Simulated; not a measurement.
# CH3FSSi: one molecule under many settings

How do the results and run time of CH3FSSi respond when the settings are drawn wide?

Computed with an electronic-structure code, Gaussian basis. Level: the settings change from run to run.

## (1) The molecule

The structure was relaxed beforehand with PBE0-D4 in a triple-zeta def2 set.

SMILES `FC1[SiH2]S1`, 7 atoms, charge 0, spin multiplicity 1.

Atoms are counted from 1 here; the program's logs count them from 0.

Bond lengths: F1–C2 1.366 Å, C2–Si3 1.856 Å, C2–S4 1.839 Å, C2–H5 1.087 Å, Si3–S4 2.095 Å, Si3–H6 1.477 Å, Si3–H7 1.480 Å. Angles: F1–C2–Si3 119.7°, F1–C2–S4 114.8°, F1–C2–H5 109.9°, Si3–C2–S4 69.1°, Si3–C2–H5 123.7°, S4–C2–H5 112.9°, C2–Si3–S4 55.1°, C2–Si3–H6 117.5°, C2–Si3–H7 120.9°, S4–Si3–H6 118.5°, S4–Si3–H7 118.9°, H6–Si3–H7 113.9°, C2–S4–Si3 55.8°.

Geometry (Å):

```xyz
7
CH3FSSi
F    -1.9090    0.1031    0.4357
C    -0.8131    0.1441   -0.3781
Si    0.8831   -0.0256    0.3551
S    -0.0854   -1.4973   -0.7779
H    -1.0317    0.7358   -1.2629
H     0.9775   -0.2119    1.8173
H     2.0398    0.6838   -0.2350
```

## (2) wB97X-V/cc-pVTZ

This run has atoms shaken by 0.08 Å.

in.yaml

```yaml
crystal:
  periodic: [false, false, false]
  atoms:
    - {symbol: F, position_ang: [-2.057785, 0.026037, 0.378534]}
    - {symbol: C, position_ang: [-0.971246, 0.051980, -0.392578]}
    - {symbol: Si, position_ang: [0.768333, -0.139563, 0.478328]}
    - {symbol: S, position_ang: [0.011144, -1.630053, -0.771772]}
    - {symbol: H, position_ang: [-1.123960, 0.528229, -1.226786]}
    - {symbol: H, position_ang: [0.953209, -0.264721, 1.907232]}
    - {symbol: H, position_ang: [2.118229, 0.678009, -0.319135]}
basis:
  gaussian: {orbitals: cc-pVTZ}
hamiltonian: {xc: {name: wB97X-V}}
output: {forces: true}
```

Started as:

```sh
$ dft run in.yaml --threads 2 --pin off --events-out ev --progress --plain --max-ram 4352MiB
```

Standard output (excerpt; [...] marks lines left out):

```text
Functional definition: wB97X-V
  name "wB97X-V"
  cite "Mardirossian & Head-Gordon, Phys. Chem. Chem. Phys. 16, 9904 (2014) doi:10.1039/C3CP54374A"
  cite "Becke, J. Chem. Phys. 107, 8554 (1997) doi:10.1063/1.475007"
  cite "Vydrov & Van Voorhis, J. Chem. Phys. 133, 244103 (2010) doi:10.1063/1.3521275"
[...]
      + integral(e_c_pw_opposite_spin*poly(b97_u_opposite, cos0, cos1)) + vv10(b, c)
1058 factors; their error is unknown
226 factors; integrals over basis functions are off by at most 1.7e-5 eV
[...]
mean field -22512.11054571 eV, -827.3048032981 hartree, gradient 5.6e-5 eV, S^2 0.000000; 0 other end points of the search recorded, 0 dependent functions left out
[...]
reference -22512.11054400 eV, -827.3048032355 hartree; 24, 24 occupied and 146, 146 virtual orbitals, 1058 factors
Total energy: -22512.11054400 eV, -827.3048032355 hartree
Atom 0 at    -2.057785     0.026037     0.378534 Å, force    -0.873755    -0.546361     0.376932 eV/Å
Atom 1 at    -0.971246     0.051980    -0.392578 Å, force     3.923949    -3.302921     4.942536 eV/Å
Atom 2 at     0.768333    -0.139563     0.478328 Å, force     1.241830     1.829846    -3.239234 eV/Å
Atom 3 at     0.011144    -1.630053    -0.771772 Å, force    -1.223882     0.659706     0.453391 eV/Å
Atom 4 at    -1.123960     0.528229    -1.226786 Å, force    -0.758525     2.653700    -4.697647 eV/Å
Atom 5 at     0.953209    -0.264721     1.907232 Å, force    -0.107278    -0.099119     0.607626 eV/Å
Atom 6 at     2.118229     0.678009    -0.319135 Å, force    -2.202339    -1.194851     1.556396 eV/Å
Dipole moment:     0.176692     0.254154     0.118909 e Å
```

Wall time 9 s (2 threads of Arm Neoverse V1, shared host); peak memory 0.45 GiB.

Largest force 7.123 eV/Å, dipole 1.59 D.

## (3) HSE06/6-31G*

Set apart from the defaults: multiplicity 3, atoms shaken by 0.03 Å, D3(BJ) dispersion, relativity set to none, the search for lower states set to full.

in.yaml

```yaml
crystal:
  periodic: [false, false, false]
  atoms:
    - {symbol: F, position_ang: [-1.885656, 0.117649, 0.450658]}
    - {symbol: C, position_ang: [-0.800555, 0.106148, -0.400768]}
    - {symbol: Si, position_ang: [0.904330, 0.004562, 0.329820]}
    - {symbol: S, position_ang: [-0.035128, -1.500557, -0.804831]}
    - {symbol: H, position_ang: [-1.082926, 0.711692, -1.240941]}
    - {symbol: H, position_ang: [0.975320, -0.148698, 1.813043]}
    - {symbol: H, position_ang: [2.056313, 0.638762, -0.276667]}
basis:
  gaussian: {orbitals: "6-31G*"}
magnetization: {spin_polarized: true, initial_magnetization: 2}
hamiltonian: {xc: {name: HSE06}, dispersion: d3bj, pseudopotentials: {relativity: none}}
scf: {lower_state_search: full}
```

Launched as before.

Standard output (excerpt; [...] marks lines left out):

```text
Functional definition: HSE06
  name "HSE06"
  cite "Heyd, Scuseria & Ernzerhof, J. Chem. Phys. 118, 8207 (2003) doi:10.1063/1.1564060"
  cite "Krukau, Vydrov, Izmaylov & Scuseria, J. Chem. Phys. 125, 224106 (2006) doi:10.1063/1.2404663"
  cite "Heyd & Scuseria, J. Chem. Phys. 120, 7274 (2004) doi:10.1063/1.1668634"
  cite "Ernzerhof & Perdew, J. Chem. Phys. 109, 3313 (1998) doi:10.1063/1.476928"
  cite "Perdew, Burke & Ernzerhof, Phys. Rev. Lett. 77, 3865 (1996) doi:10.1103/PhysRevLett.77.3865"
  parent pbe
[...]
  # The whole range is PBE's own exchange, as in plane waves. The composition of these papers is wPBEh.
[...]
700 factors; integrals over basis functions are off by at most 8.3e-4 eV
90 factors; integrals over basis functions are off by at most 3.1e-7 eV
[...]
mean field -22497.50643423 eV, -826.7681121005 hartree, gradient 9.5e-6 eV, S^2 2.008687; 16 other end points of the search recorded, 0 dependent functions left out
reference -22497.50646906 eV, -826.7681133802 hartree; 25, 23 occupied and 49, 51 virtual orbitals, 700 factors
Total energy: -22497.61416278 eV, -826.7720710518 hartree
```

Run time: 28 s. Hardware: 2 threads of Arm Neoverse V1, shared host.

⟨S²⟩ 2.009.

## (4) r2SCANh/def2-TZVPD

in.yaml

```yaml
crystal:
  periodic: [false, false, false]
  atoms:
    - {symbol: F, position_ang: [-1.909019, 0.103097, 0.435699]}
    - {symbol: C, position_ang: [-0.813138, 0.144105, -0.378074]}
    - {symbol: Si, position_ang: [0.883107, -0.025620, 0.355103]}
    - {symbol: S, position_ang: [-0.085407, -1.497257, -0.777921]}
    - {symbol: H, position_ang: [-1.031660, 0.735837, -1.262872]}
    - {symbol: H, position_ang: [0.977535, -0.211915, 1.817346]}
    - {symbol: H, position_ang: [2.039781, 0.683753, -0.234981]}
basis:
  gaussian: {orbitals: def2-TZVPD}
hamiltonian: {xc: {name: r2SCANh}}
```

Launched as before.

Standard output (excerpt; [...] marks lines left out):

```text
Functional definition: r2SCANh
  name "r2SCANh"
  cite "Bursch, Neugebauer, Ehlert & Grimme, J. Chem. Phys. 156, 134105 (2022) doi:10.1063/5.0086040"
  cite "Furness, Kaplan, Ning, Perdew & Sun, J. Phys. Chem. Lett. 11, 8208 (2020) doi:10.1021/acs.jpclett.0c02405"
  cite "Furness, Kaplan, Ning, Perdew & Sun, J. Phys. Chem. Lett. 11, 9248 (2020) doi:10.1021/acs.jpclett.0c03077"
  parent r2scan
[...]
1092 factors; their error is unknown
[...]
mean field -22514.00315365 eV, -827.3743553573 hartree, gradient 5.3e-5 eV, S^2 0.000000; 0 other end points of the search recorded, 0 dependent functions left out
reference -22514.00317192 eV, -827.3743560288 hartree; 24, 24 occupied and 169, 169 virtual orbitals, 1092 factors
Total energy: -22514.00317192 eV, -827.3743560288 hartree
```

It took 7 s on 2 threads of Arm Neoverse V1, shared host.

## (5) RPBE/6-31++G**

Set apart from the defaults: a grid of angular degree 47.

in.yaml, as its differences from that of step 4:

```diff
@@ -11,3 +11,3 @@
 basis:
-  gaussian: {orbitals: def2-TZVPD}
-hamiltonian: {xc: {name: r2SCANh}}
+  gaussian: {orbitals: "6-31++G**", final_grid: {core_spheres: 20, valence_spheres: 16, degree: 47}}
+hamiltonian: {xc: {name: RPBE}}
```

Same command.

Standard output:

```text
Functional definition: RPBE
  name "RPBE"
  cite "Hammer, Hansen & Nørskov, Phys. Rev. B 59, 7413 (1999) doi:10.1103/PhysRevB.59.7413"
  cite "Perdew, Burke & Ernzerhof, Phys. Rev. Lett. 77, 3865 (1996) doi:10.1103/PhysRevLett.77.3865"
  parameter kappa = 0.804
  parameter beta = 0.06672455060314922
  exchange = rpbe_x(kappa = kappa, mu = beta*pi^2/3)
  correlation = pbe_c(beta = beta)
1006 factors; their error is unknown
mean field evaluation 1: about -22507.2787 eV, gradient 4.6e1 eV
mean field evaluation 2: about -22492.8259 eV, gradient 8.3e1 eV
mean field evaluation 4: about -22512.5261 eV, gradient 6.0e0 eV
mean field evaluation 8: about -22512.5548 eV, gradient 1.6e-1 eV
mean field evaluation 16: about -22512.5548 eV, gradient 1.3e-5 eV
mean field -22512.55481935 eV, -827.3211300534 hartree, gradient 1.3e-5 eV, S^2 0.000000; 0 other end points of the search recorded, 0 dependent functions left out
reference -22512.55489639 eV, -827.3211328847 hartree; 24, 24 occupied and 78, 78 virtual orbitals, 1006 factors
Total energy: -22512.55489639 eV, -827.3211328847 hartree
```

Wall time 2.7 s (2 threads of Arm Neoverse V1, shared host).

## (6) HSE06/6-31G

Options: unrestricted orbitals, D4 dispersion.

in.yaml, as its differences from that of step 5:

```diff
@@ -11,3 +11,4 @@
 basis:
-  gaussian: {orbitals: "6-31++G**", final_grid: {core_spheres: 20, valence_spheres: 16, degree: 47}}
-hamiltonian: {xc: {name: RPBE}}
+  gaussian: {orbitals: 6-31G}
+magnetization: {spin_polarized: true, initial_magnetization: 0}
+hamiltonian: {xc: {name: HSE06}, dispersion: d4}
```

The command is unchanged.

Standard output (excerpt; [...] marks lines left out):

```text
Functional definition: HSE06
  name "HSE06"
  cite "Heyd, Scuseria & Ernzerhof, J. Chem. Phys. 118, 8207 (2003) doi:10.1063/1.1564060"
  cite "Krukau, Vydrov, Izmaylov & Scuseria, J. Chem. Phys. 125, 224106 (2006) doi:10.1063/1.2404663"
  cite "Heyd & Scuseria, J. Chem. Phys. 120, 7274 (2004) doi:10.1063/1.1668634"
  cite "Ernzerhof & Perdew, J. Chem. Phys. 109, 3313 (1998) doi:10.1063/1.476928"
  cite "Perdew, Burke & Ernzerhof, Phys. Rev. Lett. 77, 3865 (1996) doi:10.1103/PhysRevLett.77.3865"
  parent pbe
[...]
  # The whole range is PBE's own exchange, as in plane waves. The composition of these papers is wPBEh.
[...]
578 factors; integrals over basis functions are off by at most 2.0e-4 eV
89 factors; integrals over basis functions are off by at most 3.4e-7 eV
[...]
mean field -22499.61303143 eV, -826.8455281197 hartree, gradient 6.8e-5 eV, S^2 0.000000; 0 other end points of the search recorded, 0 dependent functions left out
reference -22499.61306158 eV, -826.8455292277 hartree; 24, 24 occupied and 26, 26 virtual orbitals, 578 factors
Total energy: -22499.73548821 eV, -826.8500283234 hartree
```

It took 1.8 s on 2 threads of Arm Neoverse V1, shared host.

⟨S²⟩ 0.000.

## (7) B97M-V/ANO-RCC-VTZP

Set apart from the defaults: the search for lower states set to light.

in.yaml, as its differences from that of step 6:

```diff
@@ -11,4 +11,5 @@
 basis:
-  gaussian: {orbitals: 6-31G}
-magnetization: {spin_polarized: true, initial_magnetization: 0}
-hamiltonian: {xc: {name: HSE06}, dispersion: d4}
+  gaussian: {orbitals: ANO-RCC-VTZP}
+hamiltonian: {xc: {name: B97M-V}}
+scf: {lower_state_search: light}
+output: {forces: true}
```

The command is unchanged.

Standard output (excerpt; [...] marks lines left out):

```text
Functional definition: B97M-V
  name "B97M-V"
  cite "Mardirossian & Head-Gordon, J. Chem. Phys. 142, 074111 (2015) doi:10.1063/1.4907719"
  cite "Becke, J. Chem. Phys. 107, 8554 (1997) doi:10.1063/1.475007"
  cite "Vydrov & Van Voorhis, J. Chem. Phys. 133, 244103 (2010) doi:10.1063/1.3521275"
  # Of w^i u^j: cxij and so on, Table III.
[...]
  gx(w, u) = cx00 + cx01*u + cx02*u^2 + (cx10 + cx11*u)*w
  gss(w, u) = css00 + css02*u^2 + css10*w + (css32*w^3 + css42*w^4)*u^2
  gos(w, u) = cos00 + cos01*u + cos03*u^3 + cos10*w + cos32*w^3*u^2
[...]
      + integral(e_c_pw_mod_opposite_spin*gos(b97_w_opposite, b97_u_opposite)) + vv10(b, c)
1274 factors; their error is unknown
[...]
mean field -22560.81135055 eV, -829.0945248654 hartree, gradient 2.4e-5 eV, S^2 0.000000; 0 other end points of the search recorded, 0 dependent functions left out
[...]
reference -22560.81143342 eV, -829.0945279111 hartree; 24, 24 occupied and 146, 146 virtual orbitals, 1274 factors
Total energy: -22560.81143342 eV, -829.0945279111 hartree
Relativity: scalar
Atom 0 at    -1.909019     0.103097     0.435699 Å, force    -0.093020    -0.037965     0.049710 eV/Å
Atom 1 at    -0.813138     0.144105    -0.378074 Å, force     0.159330     0.218999    -0.206753 eV/Å
Atom 2 at     0.883107    -0.025620     0.355103 Å, force    -0.069215    -0.043266    -0.038004 eV/Å
Atom 3 at    -0.085407    -1.497257    -0.777921 Å, force     0.036821     0.008497     0.049369 eV/Å
Atom 4 at    -1.031660     0.735837    -1.262872 Å, force     0.001417    -0.127539     0.177918 eV/Å
Atom 5 at     0.977535    -0.211915     1.817346 Å, force     0.005483     0.015873    -0.073098 eV/Å
Atom 6 at     2.039781     0.683753    -0.234981 Å, force    -0.040815    -0.034599     0.040857 eV/Å
Dipole moment:     0.324175     0.242602    -0.034309 e Å
```

Run time: 18 s. Hardware: 2 threads of Arm Neoverse V1, shared host.

Largest force 0.341 eV/Å, dipole 1.95 D.

## (8) HF/STO-3G

Set apart from the defaults: charge -1, multiplicity 2, the search for lower states set to full.

in.yaml, as its differences from that of step 7:

```diff
@@ -11,5 +11,6 @@
 basis:
-  gaussian: {orbitals: ANO-RCC-VTZP}
-hamiltonian: {xc: {name: B97M-V}}
-scf: {lower_state_search: light}
-output: {forces: true}
+  gaussian: {orbitals: STO-3G}
+total_charge: -1
+magnetization: {spin_polarized: true, initial_magnetization: 1}
+hamiltonian: {xc: {name: HF}}
+scf: {lower_state_search: full}
```

Launched as before.

Standard output:

```text
Functional definition: HF
  name "HF"
  cite "Fock, Z. Phys. 61, 126 (1930) doi:10.1007/BF01340294"
  parent pbe
  exchange = exact_x
  correlation = 0
380 factors; integrals over basis functions are off by at most 3.6e-5 eV
mean field evaluation 1: about -22189.3958 eV, gradient 2.3e1 eV
mean field evaluation 2: about -22189.5387 eV, gradient 2.3e1 eV
mean field evaluation 4: about -22194.1020 eV, gradient 2.2e0 eV
mean field evaluation 8: about -22194.3862 eV, gradient 1.2e-1 eV
mean field evaluation 16: about -22193.6943 eV, gradient 1.9e0 eV
mean field evaluation 32: about -22120.6861 eV, gradient 6.8e1 eV
mean field evaluation 64: about -22194.2249 eV, gradient 4.6e-2 eV
mean field evaluation 96: about -22192.0781 eV, gradient 5.2e-1 eV
mean field evaluation 128: about -22194.3827 eV, gradient 2.9e-4 eV
mean field -22194.38271685 eV, -815.6285209515 hartree, gradient 4.6e-5 eV, S^2 0.765873; 6 other end points of the search recorded, 0 dependent functions left out
reference -22194.38271685 eV, -815.6285209515 hartree; 25, 24 occupied and 6, 7 virtual orbitals, 380 factors
Total energy: -22194.38271685 eV, -815.6285209515 hartree
```

It took 0.5 s on 2 threads of Arm Neoverse V1, shared host.

⟨S²⟩ 0.766.

## (9) revPBE/def2-TZVPP

This run has atoms shaken by 0.08 Å.

in.yaml

```yaml
crystal:
  periodic: [false, false, false]
  atoms:
    - {symbol: F, position_ang: [-1.993651, -0.056840, 0.314728]}
    - {symbol: C, position_ang: [-0.684557, 0.007320, -0.480600]}
    - {symbol: Si, position_ang: [0.964747, 0.074777, 0.401855]}
    - {symbol: S, position_ang: [-0.181913, -1.516244, -0.780530]}
    - {symbol: H, position_ang: [-0.976045, 0.930876, -1.296361]}
    - {symbol: H, position_ang: [0.792357, -0.294948, 1.763771]}
    - {symbol: H, position_ang: [2.053535, 0.766011, -0.254152]}
basis:
  gaussian: {orbitals: def2-TZVPP}
hamiltonian: {xc: {name: revPBE}}
```

Launched as before.

Standard output:

```text
Functional definition: revPBE
  name "revPBE"
  cite "Zhang & Yang, Phys. Rev. Lett. 80, 890 (1998) doi:10.1103/PhysRevLett.80.890"
  cite "Perdew, Burke & Ernzerhof, Phys. Rev. Lett. 77, 3865 (1996) doi:10.1103/PhysRevLett.77.3865"
  parameter kappa = 1.245
  parameter beta = 0.06672455060314922
  exchange = pbe_x(kappa = kappa, mu = beta*pi^2/3)
  correlation = pbe_c(beta = beta)
1085 factors; their error is unknown
mean field evaluation 1: about -22505.5481 eV, gradient 5.1e1 eV
mean field evaluation 2: about -22480.8102 eV, gradient 1.1e2 eV
mean field evaluation 4: about -22511.0598 eV, gradient 1.5e1 eV
mean field evaluation 8: about -22511.4462 eV, gradient 1.5e-1 eV
mean field evaluation 16: about -22511.4198 eV, gradient 1.6e-4 eV
mean field -22511.41977742 eV, -827.2794180319 hartree, gradient 4.7e-5 eV, S^2 0.000000; 0 other end points of the search recorded, 0 dependent functions left out
reference -22511.41982377 eV, -827.2794197351 hartree; 24, 24 occupied and 164, 164 virtual orbitals, 1085 factors
Total energy: -22511.41982377 eV, -827.2794197351 hartree
```

It took 2.2 s on 2 threads of Arm Neoverse V1, shared host.

## (10) r2SCAN0/6-31++G**

in.yaml

```yaml
crystal:
  periodic: [false, false, false]
  atoms:
    - {symbol: F, position_ang: [-1.909019, 0.103097, 0.435699]}
    - {symbol: C, position_ang: [-0.813138, 0.144105, -0.378074]}
    - {symbol: Si, position_ang: [0.883107, -0.025620, 0.355103]}
    - {symbol: S, position_ang: [-0.085407, -1.497257, -0.777921]}
    - {symbol: H, position_ang: [-1.031660, 0.735837, -1.262872]}
    - {symbol: H, position_ang: [0.977535, -0.211915, 1.817346]}
    - {symbol: H, position_ang: [2.039781, 0.683753, -0.234981]}
basis:
  gaussian: {orbitals: "6-31++G**"}
hamiltonian: {xc: {name: r2SCAN0}}
```

Launched as before.

Standard output (excerpt; [...] marks lines left out):

```text
Functional definition: r2SCAN0
  name "r2SCAN0"
  cite "Bursch, Neugebauer, Ehlert & Grimme, J. Chem. Phys. 156, 134105 (2022) doi:10.1063/5.0086040"
  cite "Furness, Kaplan, Ning, Perdew & Sun, J. Phys. Chem. Lett. 11, 8208 (2020) doi:10.1021/acs.jpclett.0c02405"
  cite "Furness, Kaplan, Ning, Perdew & Sun, J. Phys. Chem. Lett. 11, 9248 (2020) doi:10.1021/acs.jpclett.0c03077"
  parent r2scan
[...]
1051 factors; their error is unknown
[...]
mean field -22510.52764067 eV, -827.2466326108 hartree, gradient 2.7e-5 eV, S^2 0.000000; 0 other end points of the search recorded, 0 dependent functions left out
reference -22510.52766549 eV, -827.2466335230 hartree; 24, 24 occupied and 78, 78 virtual orbitals, 1051 factors
Total energy: -22510.52766549 eV, -827.2466335230 hartree
```

Run time: 3.5 s. Hardware: 2 threads of Arm Neoverse V1, shared host.

## (11) The runs in one table

| level | charge | multiplicity | geometry | functions | energy (eV) | time |
| --- | --- | --- | --- | --- | --- | --- |
| wB97X-V/cc-pVTZ | 0 | 1 | shaken | 170 | -22512.111 | 9 s |
| HSE06/6-31G* | 0 | 3 | shaken | 74 | -22497.614 | 28 s |
| r2SCANh/def2-TZVPD | 0 | 1 | relaxed | 193 | -22514.003 | 7 s |
| RPBE/6-31++G** | 0 | 1 | relaxed | 102 | -22512.555 | 2.7 s |
| HSE06/6-31G | 0 | 1 | relaxed | 50 | -22499.735 | 1.8 s |
| B97M-V/ANO-RCC-VTZP | 0 | 1 | relaxed | 170 | -22560.811 | 18 s |
| HF/STO-3G | -1 | 2 | relaxed | 31 | -22194.383 | 0.5 s |
| revPBE/def2-TZVPP | 0 | 1 | shaken | 188 | -22511.420 | 2.2 s |
| r2SCAN0/6-31++G** | 0 | 1 | relaxed | 102 | -22510.528 | 3.5 s |

## (12) Outcome

| quantity | value |
| --- | --- |
| runs | 9 |
| quickest | HF/STO-3G, 0.5 s |
| slowest | HSE06/6-31G*, 28 s |
| spread of total energies, same state and geometry | 61.1 eV |

Run time spans a factor of 55, from HF/STO-3G to HSE06/6-31G*. The jobs differ in tasks and options as well as level. Total energies at one charge and spin differ by 61 eV between levels, so only differences within one level mean anything. Some of these runs are scalar-relativistic and others not, which shifts the totals of all-electron atoms past neon by eV; core potentials, where a basis has them, take the core out of the total altogether. At the PBE0-D4/def2-TZVP geometry and in the same state, runs without warnings or point charges leave forces up to 0.34 eV/Å (B97M-V/ANO-RCC-VTZP), against 7.1 eV/Å where the atoms were moved.
